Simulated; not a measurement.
# GaFe3: which structure is lowest, part 4 of 4

2 trial structures of GaFe3 are relaxed, then compared.

DFT PBE, scalar-relativistic, plane waves, PAW. The steps go on from the part before.

## (8) The relaxation (candidate B)

input.yaml

```yaml
crystal:
  lattice:
    - [0.0, 2.891594, 2.891594]
    - [2.891594, 0.0, 2.891594]
    - [2.891594, 2.891594, 0.0]
  atoms:
    - { symbol: Ga, position: [0.0, 0.0, 0.0] }
    - { symbol: Fe, position: [0.5, 0.5, 0.5], spin: 2.67 }
    - { symbol: Fe, position: [0.75, 0.75, 0.75], spin: 2.26 }
    - { symbol: Fe, position: [0.25, 0.25, 0.25], spin: 2.26 }
basis:
  ecutwfc: 420
kpoints:
  mp_grid: { grid: [14, 14, 14] }
hamiltonian:
  xc: pbe
scf:
  occupations: { method: gaussian, width: 0.1 }
output:
  forces: true
  stress: true
  eigenvalues: true
  populations: true
magnetization:
  spin_polarized: true
relax:
  adjacent_minimum: "off"
  f_tol: 0.01
  max_steps: 80
  cell: { stress_tol: 0.05 }
```

Launch:

```sh
$ dft run input.yaml --threads 1 --pin off --max-ram 2560MiB --backend cpu --events-out ev --progress --plain --runs-dir out
```

Output:

```text
Warning: RAYON_NUM_THREADS=1 ignored (pool sized by the plan → 1); use --threads N
Engine: dft, aarch64-unknown-linux-gnu
Pseudopotentials: kind: paw
Pseudopotential: Ga, paw, valence charge 13, recommended cutoff 420 eV (normal), Ga.paw
Pseudopotential: Fe, paw, valence charge 16, recommended cutoff 420 eV (normal), Fe.paw
Functional definition: PBE
  parameter kappa = 0.804
  parameter beta = 0.06672455060314922
  exchange = pbe_x(kappa = kappa, mu = beta*pi^2/3)
  correlation = pbe_c(beta = beta)
Crystal: 4 atoms, lattice volume = 48.355 Å³
Basis set: ecut = 420 eV, 941 PW (Γ), exchange–correlation on 60×60×60 points (8 copies of the dense FFT grid, shifted against one another)
Bands: 41, of which v1, the nominal top of the filled ones, is band 31 counted from 1 (30 counted from 0)
Symmetry: 48 space group operations
Space group: Fm-3m (ITA 225), of the structure as read, at distance tolerance 3.6e-5 Å
Magnetic group: BNS 225.116 (UNI 1618), of the structure as read, at distance tolerance 3.6e-5 Å
k-points: 104 of 2744
Non-local potential: Ga, projectors of the file, l = 0: 2, l = 1: 2, l = 2: 3, l = 3: 1
Non-local potential: Fe, projectors of the file, l = 0: 3, l = 1: 2, l = 2: 3, l = 3: 1
PAW form: soft (Blöchl's): semilocal exchange-correlation on the pseudo side does not see the compensation charge
PAW one-centre angular grid: Ga, 590 points (default); XC on 64 Gauss nodes
PAW one-centre angular grid: Fe, 590 points (default); XC on 64 Gauss nodes
Initial density: superposition of atomic densities (chi_scale 0.1, normalization cell)
Starting moments: Σ|m| = 7.19 μB on 3 of 4 sites
Initial wavefunctions: pseudopotential atomic-orbital guess
Functional: x = pbe(κ = 0.804, μ = 0.2195149727645171), c = pbe(β = 0.06672455060314922)
SCF iter   1: F=—  HF=-17223.497070 eV  |F-HF|=—  |Δ(HF+E_count)|=         —  Δρ=5.77e-2 (↑3.10e-2 ↓5.77e-2)  dr2=2.27e0  dr2_m=1.79e-1  M=6.568 μB ∫|m|=6.850 μB  β_m=0.30  ethr=3.10e-3  ⟨swp⟩=5.5  Hψ=27421  notcnv=0  defer=63
Mixer restart at iter 1: flushing history
preconditioner: auto → Kerker (q_TF=auto, 2.836 Å⁻¹)  [metal: Δε(μ)=0.004 eV  Ē_g=10.169 eV  σ=0.100 eV  W_gap=0.02  n_scr=14 (ndim 8)  ℏωp=32.5 eV  f_vac=0.000  D(μ)=4.11/eV (n_scr^D=58)]
spin=Collinear: Kerker preconditioning applied to the charge; magnetization (m = ρ↑ − ρ↓) channel mixes plain (no charge-response kernel on spin).
SCF iter   2: F=—  HF=-17223.072377 eV  |F-HF|=—  |Δ(HF+E_count)|=   4.25e-1  Δρ=3.15e-2 (↑1.42e-2 ↓3.15e-2)  dr2=4.72e-1  dr2_m=1.49e-1  M=6.620 μB ∫|m|=6.961 μB  β_m=0.40  ethr=3.10e-3  ⟨swp⟩=2.5  Hψ=13397  notcnv=0  defer=587
SCF iter   3: F=—  HF=-17224.111572 eV  |F-HF|=—  |Δ(HF+E_count)|=    1.04e0  Δρ=1.44e-2 (↑1.44e-2 ↓1.40e-2)  dr2=2.58e-1  dr2_m=4.85e-2  M=6.570 μB ∫|m|=7.004 μB  β_m=0.67  ethr=7.73e-4  ⟨swp⟩=2.1  Hψ=10635  notcnv=0  defer=587
SCF iter   4: F=—  HF=-17224.795479 eV  |F-HF|=—  |Δ(HF+E_count)|=         —  Δρ=1.02e-2 (↑1.02e-2 ↓7.88e-3)  dr2=1.98e-1  dr2_m=2.81e-3  M=6.451 μB ∫|m|=6.990 μB  β_m=0.67  ethr=4.23e-4  ⟨swp⟩=2.4  Hψ=13240  notcnv=0  defer=586
Mixer restart at iter 4: flushing history
SCF iter   5: F=—  HF=-17224.846902 eV  |F-HF|=—  |Δ(HF+E_count)|=   5.14e-2  Δρ=8.99e-3 (↑8.99e-3 ↓4.75e-3)  dr2=3.68e-2  dr2_m=1.21e-2  M=6.316 μB ∫|m|=6.873 μB  β_m=0.63  ethr=3.25e-4  ⟨swp⟩=2.4  Hψ=14038  notcnv=0  defer=593
SCF iter   6: F=—  HF=-17224.832758 eV  |F-HF|=—  |Δ(HF+E_count)|=   1.41e-2  Δρ=3.85e-3 (↑2.17e-3 ↓3.85e-3)  dr2=2.53e-2  dr2_m=1.13e-3  M=6.335 μB ∫|m|=6.901 μB  β_m=0.78  ethr=6.02e-5  ⟨swp⟩=2.4  Hψ=15306  notcnv=0  defer=589
SCF iter   7: F=—  HF=-17224.830758 eV  |F-HF|=—  |Δ(HF+E_count)|=   2.00e-3  Δρ=3.72e-3 (↑3.72e-3 ↓1.48e-3)  dr2=7.26e-3  dr2_m=9.02e-4  M=6.298 μB ∫|m|=6.864 μB  β_m=0.69  ethr=4.15e-5  ⟨swp⟩=2.0  Hψ=12832  notcnv=0  defer=589
SCF iter   8: F=—  HF=-17224.830055 eV  |F-HF|=—  |Δ(HF+E_count)|=   7.02e-4  Δρ=2.20e-3 (↑2.20e-3 ↓9.87e-4)  dr2=2.51e-3  dr2_m=2.89e-4  M=6.287 μB ∫|m|=6.855 μB  β_m=0.67  ethr=1.19e-5  ⟨swp⟩=2.5  Hψ=13061  notcnv=0  defer=589
SCF iter   9: F=—  HF=-17224.829251 eV  |F-HF|=—  |Δ(HF+E_count)|=   8.05e-4  Δρ=3.24e-4 (↑3.24e-4 ↓2.67e-4)  dr2=1.22e-4  dr2_m=3.98e-6  M=6.298 μB ∫|m|=6.867 μB  β_m=0.75  ethr=4.12e-6  ⟨swp⟩=2.3  Hψ=12472  notcnv=0  defer=589
SCF iter  10: F=—  HF=-17224.829297 eV  |F-HF|=—  |Δ(HF+E_count)|=   4.62e-5  Δρ=1.07e-4 (↑1.07e-4 ↓9.19e-5)  dr2=6.19e-6  dr2_m=8.89e-7  M=6.297 μB ∫|m|=6.867 μB  β_m=0.69  ethr=1.99e-7  ⟨swp⟩=2.2  Hψ=13420  notcnv=0  defer=589
SCF iter  11: F=—  HF=-17224.829293 eV  |F-HF|=—  |Δ(HF+E_count)|=   3.62e-6  Δρ=4.34e-5 (↑3.67e-5 ↓4.34e-5)  dr2=1.63e-6  dr2_m=1.74e-7  M=6.297 μB ∫|m|=6.867 μB  β_m=0.73  ethr=1.01e-8  ⟨swp⟩=2.1  Hψ=12249  notcnv=0  defer=589
SCF iter  12: F=—  HF=-17224.829295 eV  |F-HF|=—  |Δ(HF+E_count)|=   1.67e-6  Δρ=2.37e-5 (↑1.53e-5 ↓2.37e-5)  dr2=4.07e-7  dr2_m=5.08e-8  M=6.297 μB ∫|m|=6.868 μB  β_m=0.86  ethr=2.67e-9  ⟨swp⟩=2.0  Hψ=12351  notcnv=0  defer=589
SCF iter  13: F=—  HF=-17224.829295 eV  |F-HF|=—  |Δ(HF+E_count)|=   3.23e-7  Δρ=1.16e-5 (↑1.16e-5 ↓1.07e-5)  dr2=1.23e-7  dr2_m=1.20e-8  M=6.298 μB ∫|m|=6.868 μB  β_m=0.93  ethr=6.67e-10  ⟨swp⟩=2.0  Hψ=10799  notcnv=0  defer=589
SCF iter  14: F=—  HF=-17224.829295 eV  |F-HF|=—  |Δ(HF+E_count)|=   3.17e-8  Δρ=1.61e-6 (↑1.41e-6 ↓1.61e-6)  dr2=2.58e-9  dr2_m=5.28e-11  M=6.298 μB ∫|m|=6.868 μB  β_m=0.91  ethr=2.02e-10  ⟨swp⟩=2.0  Hψ=10468  notcnv=0  defer=589
SCF iter  15: F=-17224.829295 eV  HF=-17224.829295 eV  |F-HF|=5.00e-9  |Δ(HF+E_count)|=   1.20e-9  Δρ=2.33e-6 (↑1.32e-6 ↓2.33e-6)  dr2=5.63e-9  dr2_m=3.05e-10  M=6.298 μB ∫|m|=6.868 μB  ethr=4.23e-12  ⟨swp⟩=6.5  Hψ=32041  notcnv=0
SCF 1 converged in 15 iterations: F = -17224.829295 eV  dr2 = 5.63e-9
relax step   1: F+E_penalty+E_count = -17224.82929536 eV  Δ(F+E_penalty+E_count) = +0.000e0 eV  max|allowed force component| = 7.228e-19 eV/Å  Δτ_max = 0.0000 Å  P = -1.784 GPa  Ω = 48.355 Å³  (15 SCF iters, dr2 threshold 1.00e-7 eV, accepted)
[... 17 lines left out ...]
relax step   2: F+E_penalty+E_count = -17224.83225797 eV  Δ(F+E_penalty+E_count) = -2.963e-3 eV  max|allowed force component| = 2.024e-18 eV/Å  Δτ_max = 0.0000 Å  P = -0.850 GPa  Ω = 48.019 Å³  energy of the carried Pulay correction = +1.889e-4 eV  (9 SCF iters, dr2 threshold 4.00e-7 eV, accepted)
[... 14 lines left out ...]
relax step   3: F+E_penalty+E_count = -17224.83318901 eV  Δ(F+E_penalty+E_count) = -9.310e-4 eV  max|allowed force component| = 5.782e-18 eV/Å  Δτ_max = 0.0000 Å  P = +0.053 GPa  Ω = 47.717 Å³  energy of the carried Pulay correction = +3.595e-4 eV  (9 SCF iters, dr2 threshold 4.00e-7 eV, accepted)
[... 13 lines left out ...]
relax step   4: F+E_penalty+E_count = -17224.83318241 eV  Δ(F+E_penalty+E_count) = +6.605e-6 eV  max|allowed force component| = 5.782e-18 eV/Å  Δτ_max = 0.0000 Å  P = +0.001 GPa  Ω = 47.734 Å³  energy of the carried Pulay correction = +3.499e-4 eV  (8 SCF iters, dr2 threshold 6.93e-9 eV, accepted)
[... 15 lines left out ...]
relax step   5: F+E_penalty+E_count = -17224.83283694 eV  Δ(F+E_penalty+E_count) = +3.455e-4 eV  max|allowed force component| = 6.939e-18 eV/Å  Δτ_max = 0.0000 Å  P = +0.002 GPa  Ω = 47.734 Å³  stress off target by 1.52e-3 GPa  SCF on the basis re-selected at this cell (its energy is not comparable with the rows above)  (10 SCF iters)
basis re-selected at this cell: Δ(F+E_penalty+E_count) = +3.455e-4 eV, ΔP = +0.001 GPa vs the last step (what re-selecting the basis moved, of the pressure what is left beyond the Pulay correction that the steps carried, after the strain that the cell walked since its last selection, with what the two solves' SCF thresholds leave and, on support functions, any second-order correction that the steps lacked; it is no measure of the basis error at this ecutwfc). This SCF's stress stands 1.52e-3 GPa from its target on what of the cell is left free (relax.cell.stress_tol is 5.00e-2 GPa) and its largest allowed force component is 6.94e-18 eV/Å (relax.f_tol is 1.00e-2 eV/Å): within both
SCF converged after 10 iterations
Magnetization: 6.1602 μB (33.5801 up, 27.4199 down)
Absolute magnetization: 6.7176 μB (∫|ρ↑−ρ↓|, with the PAW one-centre terms)
Spin contamination: 0.1249 ħ² per cell (⟨S²⟩ above its minimum at these occupations)
Per-site moments (μB) at R_I (Å): [(-0.0693382147919139, 1.0285397035925745), (2.4251089389770413, 1.0285397035925745), (1.9800142441139046, 1.0285397035925745), (1.980014244113905, 1.0285397035925747)]
Free energy (F): -17224.832837 eV
Harris-Foulkes:  -17224.832837 eV  (|F-HF|=7.28e-12)
Internal energy: -17224.814916 eV  (E = F + TS)
E sigma→0 (E₀):  -17224.823877 eV
Entropy (-TS):   -0.017921 eV (-4.480 meV/atom)
Fermi energy:    17.370948 eV
--- Per-component energies (eV) ---
  E_band       = -626.235599
  E_kinetic    = 1171.065805
  E_local      = -7882.185847  (includes V_loc(G=0)·N_el)
  E_nonlocal   = 1082.513154
  E_hartree    = 3413.548754
  E_xc         = -423.762862
  E_vxc        = -514.841361  (∫ρ·V_xc dr)
  E_paw        = -6089.139188  (= ΣΔE_a)
  E_vpaw       = -1309.887424  (= ΣTr[D̂ρ^β])
  E_aug_tail   = 0.002458  (compensation charges beyond the density's cutoff)
  E_ewald      = -8496.857190
  E_smearing   = -0.017921  (= −TS)
  E_closure    = -0.000000  (closes the sum)
  Σ components = -17224.832837   (vs F -17224.832837, Δ=0.00e0)
--- Forces (eV/Å), atoms counted from 1 ---
  atom   1  Ga     0.00000000    -0.00000000    -0.00000000
  atom   2  Fe     0.00000000     0.00000000     0.00000000
  atom   3  Fe     0.00000000    -0.00000000     0.00000000
  atom   4  Fe    -0.00000000     0.00000000    -0.00000000
  max |Σ_I F_I| component: 9.25e-18 eV/Å
--- Stress (GPa, compression-positive) ---
        0.001522       0.000000       0.000000
        0.000000       0.001522       0.000000
        0.000000       0.000000       0.001522
  P = ⅓ Tr σ = 0.0015 GPa (0.015 kbar)
--- Band table (eV; the first three rows and the last of 208) ---
  k-point 0 ↑: bands = ["-70.8308", "-70.4428", "-70.4341", "-36.8983", "-36.8983", "-36.8983", "-36.5297", "-36.5297", "-36.5297", "-36.4650", "-36.4650", "-36.4650", "2.9268", "2.9268", "2.9268", "2.9744", "2.9744", "7.0167", "13.3915", "13.3915", "13.5747", "13.5747", "13.5747", "14.5781", "14.5781", "14.5781", "16.1716", "16.1716", "16.5179", "16.5179", "16.5179", "16.6992", "16.6992", "22.0569", "22.7509", "22.7509", "22.7509", "23.6875", "23.6875", "23.6875", "25.9050"]
[... 3 lines left out ...]
--- Relaxed structure (4 steps of the walk, 4 accepted, 1 SCFs on fresh bases) ---
  F+E_penalty+E_count = -17224.83283694 eV   max|allowed force component| = 6.939e-18 eV/Å   (the final SCF, on the basis selected at the relaxed cell)
  cell:  # Å, volume = 47.7342 Å³
    - [-1.2260738964408776e-34, 2.8791644835946224, 2.8791644835946224]
    - [2.8791644835946224, -1.990379699324464e-34, 2.8791644835946224]
    - [2.8791644835946224, 2.8791644835946224, 1.2738430082238974e-35]
  atoms:
    - { symbol: Ga, position: [-3.632673715240785e-35, 3.6857924893520345e-35, 2.376252099017547e-35] }
    - { symbol: Fe, position: [0.5, 0.5, 0.5] }
    - { symbol: Fe, position: [0.7500000000000001, 0.7500000000000001, 0.7500000000000001] }
    - { symbol: Fe, position: [0.25, 0.25, 0.25] }
--- Löwdin populations: 4 sites ---
  site symbol       q [e]    m [muB]
     0     Ga     13.9847    -0.2676
     1     Fe     15.4980     2.4764
     2     Fe     15.5281     2.0366
     3     Fe     15.5281     2.0366
  spilling = 0.007559 (of n_electrons = 61.000000)
```

Run time: 2.7 min. Hardware: 1 thread of Arm Neoverse V1, shared host; peak memory 0.6 GiB.

The steps of the relaxation:

| step | energy from step 1 (eV/cell) | largest force component (eV/Å) | pressure (GPa) | volume (Å³) |
| --- | --- | --- | --- | --- |
| 1 | 0.0000 | 0.0000 | -1.78 | 48.36 |
| 2 | -0.0030 | 0.0000 | -0.85 | 48.02 |
| 3 | -0.0039 | 0.0000 | 0.05 | 47.72 |
| 4 | -0.0039 | 0.0000 | 0.00 | 47.73 |
| 5 | -0.0035 | 0.0000 | 0.00 | 47.73 |

Step 1 is the start. Step 5 repeats the geometry before it on a plane-wave basis chosen anew for that cell, so its energy need not be comparable with the rows above.

Lengths and angles in the start's conventional setting:

|  | before | after | change |
| --- | --- | --- | --- |
| a (Å) | 5.783 | 5.758 | -0.4 % |
| b (Å) | 5.783 | 5.758 | -0.4 % |
| c (Å) | 5.783 | 5.758 | -0.4 % |
| volume (Å³/atom) | 12.09 | 11.93 | -1.3 % |
| shortest distance (Å) | 2.504 | 2.493 | -0.4 % |
| space group (0.01 Å) | Fm-3m | Fm-3m | same |

Forces and stress were held to the start's 48 operations: a distortion of lower symmetry was not tested.

By site:

| atom | moment in the atom's sphere (μB) | Löwdin electrons |
| --- | --- | --- |
| Ga1 | -0.07 | 13.98 |
| Fe2 | 2.43 | 15.50 |
| Fe3 | 1.98 | 15.53 |
| Fe4 | 1.98 | 15.53 |

The Löwdin counts miss 0.46 of the 61 electrons, which the atomic orbitals do not span, so they are no charges.

## (9) Results

What follows sums up all 4 parts.

Formation energies count from the elements, computed with the same settings in runs not shown here.

```
candidate                                                             start  space group at the end  atoms  volume (Å³/atom)  energy above the lowest (meV/atom)  gap on the mesh (eV)  formation energy (eV/atom)  largest moment (μB)
        A              structure reported for this formula (Pm-3m, No. 221)                   Pm-3m      4             12.21                                 0.0                  0.00                      -0.126                 2.40
        B  structure listed in a database for this formula (Fm-3m, No. 225)                   Fm-3m      4             11.93                                39.3                  0.00                      -0.087                 2.43
```

What this shows: A (Pm-3m) is lowest, 39 meV/atom under B. The ranking holds among these candidates alone. With -0.13 eV/atom the lowest lies under the elements, which doesn't yet make it stable against other compounds of them.
